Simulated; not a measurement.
## Molecular dynamics of Ba4Al4Si4H3, charge -1

Input file:

```yaml
accuracy: low
crystal:
  lattice:
    - [-2.188785, 3.791087, 5.315178]
    - [4.37757, 0.0, 5.315178]
    - [4.37757, 7.582173, 0.0]
  atoms:
    - { symbol: Ba, position: [0.000218, 0.000218, 0.999891] }
    - { symbol: Al, position: [0.0659573, 0.3992907, 0.133688] }
    - { symbol: Si, position: [0.4378202, 0.1044868, 0.1144233] }
    - { symbol: H, position: [0.9007883, 0.2341217, 0.2162725] }
    - { symbol: Ba, position: [0.000218, 0.000218, 0.499891] }
    - { symbol: Al, position: [0.0659573, 0.3992907, 0.633688] }
    - { symbol: Si, position: [0.4378202, 0.1044868, 0.6144232] }
    - { symbol: Ba, position: [0.500218, 0.500218, 0.249891] }
    - { symbol: Al, position: [0.5659573, 0.8992907, 0.383688] }
    - { symbol: Si, position: [0.9378202, 0.6044868, 0.3644232] }
    - { symbol: H, position: [0.4007883, 0.7341217, 0.4662725] }
    - { symbol: Ba, position: [0.500218, 0.500218, 0.749891] }
    - { symbol: Al, position: [0.5659573, 0.8992907, 0.883688] }
    - { symbol: Si, position: [0.9378202, 0.6044868, 0.8644232] }
    - { symbol: H, position: [0.4007883, 0.7341217, 0.9662725] }
total_charge: -1
basis:
  ecutwfc: 420.0
kpoints:
  mp_grid: { grid: [2, 2, 1] }
hamiltonian:
  xc: pbe
scf:
  occupations: { method: fermi_dirac, width: 0.05 }
  lower_state_search: "off"
md:
  timestep: 0.5
  n_steps: 400
  ensemble: nvt_langevin
  temperature: 700.0
  initial_velocities: maxwell_boltzmann
  seed: 824833
  friction: 0.02
```

Launched with:

```bash
$ dft run input.yaml --threads 1 --pin off --max-ram 3072MiB --backend cpu --events-out ev --progress --plain --runs-dir out
```

It starts from an unrelaxed structure (largest force component 0.34 eV/Å).

Output, in part (step lines):

```
md step     0: t =     0.00 fs  T =   653.3 K  F+E_penalty+E_count = -28537.22763031 eV  E_kin = 1.266748 eV  (9 SCF iters)
md step     1: t =     0.50 fs  T =   646.2 K  F+E_penalty+E_count = -28537.22432304 eV  E_kin = 1.252996 eV  (6 SCF iters)
md step     2: t =     1.00 fs  T =   660.3 K  F+E_penalty+E_count = -28537.21672257 eV  E_kin = 1.280269 eV  (6 SCF iters)
md step     3: t =     1.50 fs  T =   611.8 K  F+E_penalty+E_count = -28537.20483848 eV  E_kin = 1.186196 eV  (6 SCF iters)
md step     4: t =     2.00 fs  T =   626.8 K  F+E_penalty+E_count = -28537.18829080 eV  E_kin = 1.215292 eV  (6 SCF iters)
md step     5: t =     2.50 fs  T =   654.2 K  F+E_penalty+E_count = -28537.16622867 eV  E_kin = 1.268440 eV  (4 SCF iters)
md step     6: t =     3.00 fs  T =   680.1 K  F+E_penalty+E_count = -28537.13907153 eV  E_kin = 1.318634 eV  (4 SCF iters)
md step     7: t =     3.50 fs  T =   601.1 K  F+E_penalty+E_count = -28537.10959186 eV  E_kin = 1.165431 eV  (4 SCF iters)
[... lines left out ...]
md step   400: t =   200.00 fs  T =   661.9 K  F+E_penalty+E_count = -28535.98093986 eV  E_kin = 1.283283 eV  (6 SCF iters)
```

The steps, from the saved trajectory:

```json
{"time (fs)": "0.0", "T (K)": "653", "potential energy less start (eV)": "0.000"}
{"time (fs)": "6.5", "T (K)": "566", "potential energy less start (eV)": "0.311"}
{"time (fs)": "13.0", "T (K)": "509", "potential energy less start (eV)": "0.653"}
{"time (fs)": "19.5", "T (K)": "536", "potential energy less start (eV)": "0.729"}
{"time (fs)": "26.0", "T (K)": "651", "potential energy less start (eV)": "0.574"}
{"time (fs)": "32.5", "T (K)": "403", "potential energy less start (eV)": "0.963"}
{"time (fs)": "39.0", "T (K)": "501", "potential energy less start (eV)": "0.775"}
{"time (fs)": "45.5", "T (K)": "489", "potential energy less start (eV)": "0.721"}
{"time (fs)": "52.0", "T (K)": "549", "potential energy less start (eV)": "0.908"}
{"time (fs)": "58.5", "T (K)": "548", "potential energy less start (eV)": "0.906"}
{"time (fs)": "65.0", "T (K)": "492", "potential energy less start (eV)": "1.002"}
{"time (fs)": "71.5", "T (K)": "356", "potential energy less start (eV)": "1.362"}
{"time (fs)": "78.0", "T (K)": "412", "potential energy less start (eV)": "1.359"}
{"time (fs)": "84.5", "T (K)": "607", "potential energy less start (eV)": "1.061"}
{"time (fs)": "91.0", "T (K)": "777", "potential energy less start (eV)": "0.869"}
{"time (fs)": "97.5", "T (K)": "790", "potential energy less start (eV)": "1.016"}
{"time (fs)": "104.0", "T (K)": "616", "potential energy less start (eV)": "1.130"}
{"time (fs)": "110.5", "T (K)": "585", "potential energy less start (eV)": "1.026"}
{"time (fs)": "117.0", "T (K)": "543", "potential energy less start (eV)": "1.001"}
{"time (fs)": "123.5", "T (K)": "377", "potential energy less start (eV)": "1.235"}
{"time (fs)": "130.0", "T (K)": "572", "potential energy less start (eV)": "1.177"}
{"time (fs)": "136.5", "T (K)": "575", "potential energy less start (eV)": "1.156"}
{"time (fs)": "143.0", "T (K)": "589", "potential energy less start (eV)": "1.002"}
{"time (fs)": "149.5", "T (K)": "601", "potential energy less start (eV)": "0.804"}
{"time (fs)": "156.0", "T (K)": "651", "potential energy less start (eV)": "0.710"}
{"time (fs)": "162.5", "T (K)": "605", "potential energy less start (eV)": "0.879"}
{"time (fs)": "169.0", "T (K)": "503", "potential energy less start (eV)": "0.899"}
{"time (fs)": "175.5", "T (K)": "715", "potential energy less start (eV)": "0.848"}
{"time (fs)": "182.0", "T (K)": "492", "potential energy less start (eV)": "1.232"}
{"time (fs)": "188.5", "T (K)": "464", "potential energy less start (eV)": "1.216"}
{"time (fs)": "195.0", "T (K)": "524", "potential energy less start (eV)": "1.227"}
```

The run went to its last step. The mean temperature of the second half is 19 % below the set value. A run of 0.2 ps of so small a system gives no equilibrium averages. Limits of this set-up: coarse k mesh, low accuracy level, charged cell in a uniform background, uncorrected.

Mean squared displacements from the first frame to the last, about the centre of mass: Ba 0.03 Å², Al 0.06 Å², Si 0.07 Å², H 0.07 Å².

Last frame:

```xyz
15
Lattice="-2.1888 3.7911 5.3152 4.3776 0.0000 5.3152 4.3776 7.5822 0.0000" Properties=species:S:1:pos:R:3
Ba 4.391 7.446 -0.158
Al 1.796 1.226 2.533
Si -0.161 2.429 2.784
H -0.246 5.148 6.018
Ba 2.172 3.831 -0.133
Al 4.478 5.000 2.598
Si 2.251 6.395 2.846
Ba 2.052 3.846 5.253
Al 4.220 5.101 7.961
Si 1.729 6.396 8.406
H 4.485 5.239 6.347
Ba 4.365 7.701 5.497
Al 6.552 8.742 7.782
Si 4.323 10.162 8.308
H 6.529 8.912 6.116
```

The run took 6.1 min on 1 thread of AMD EPYC 9R45 (Zen 5), on a shared host, peak memory 0.7 GiB.
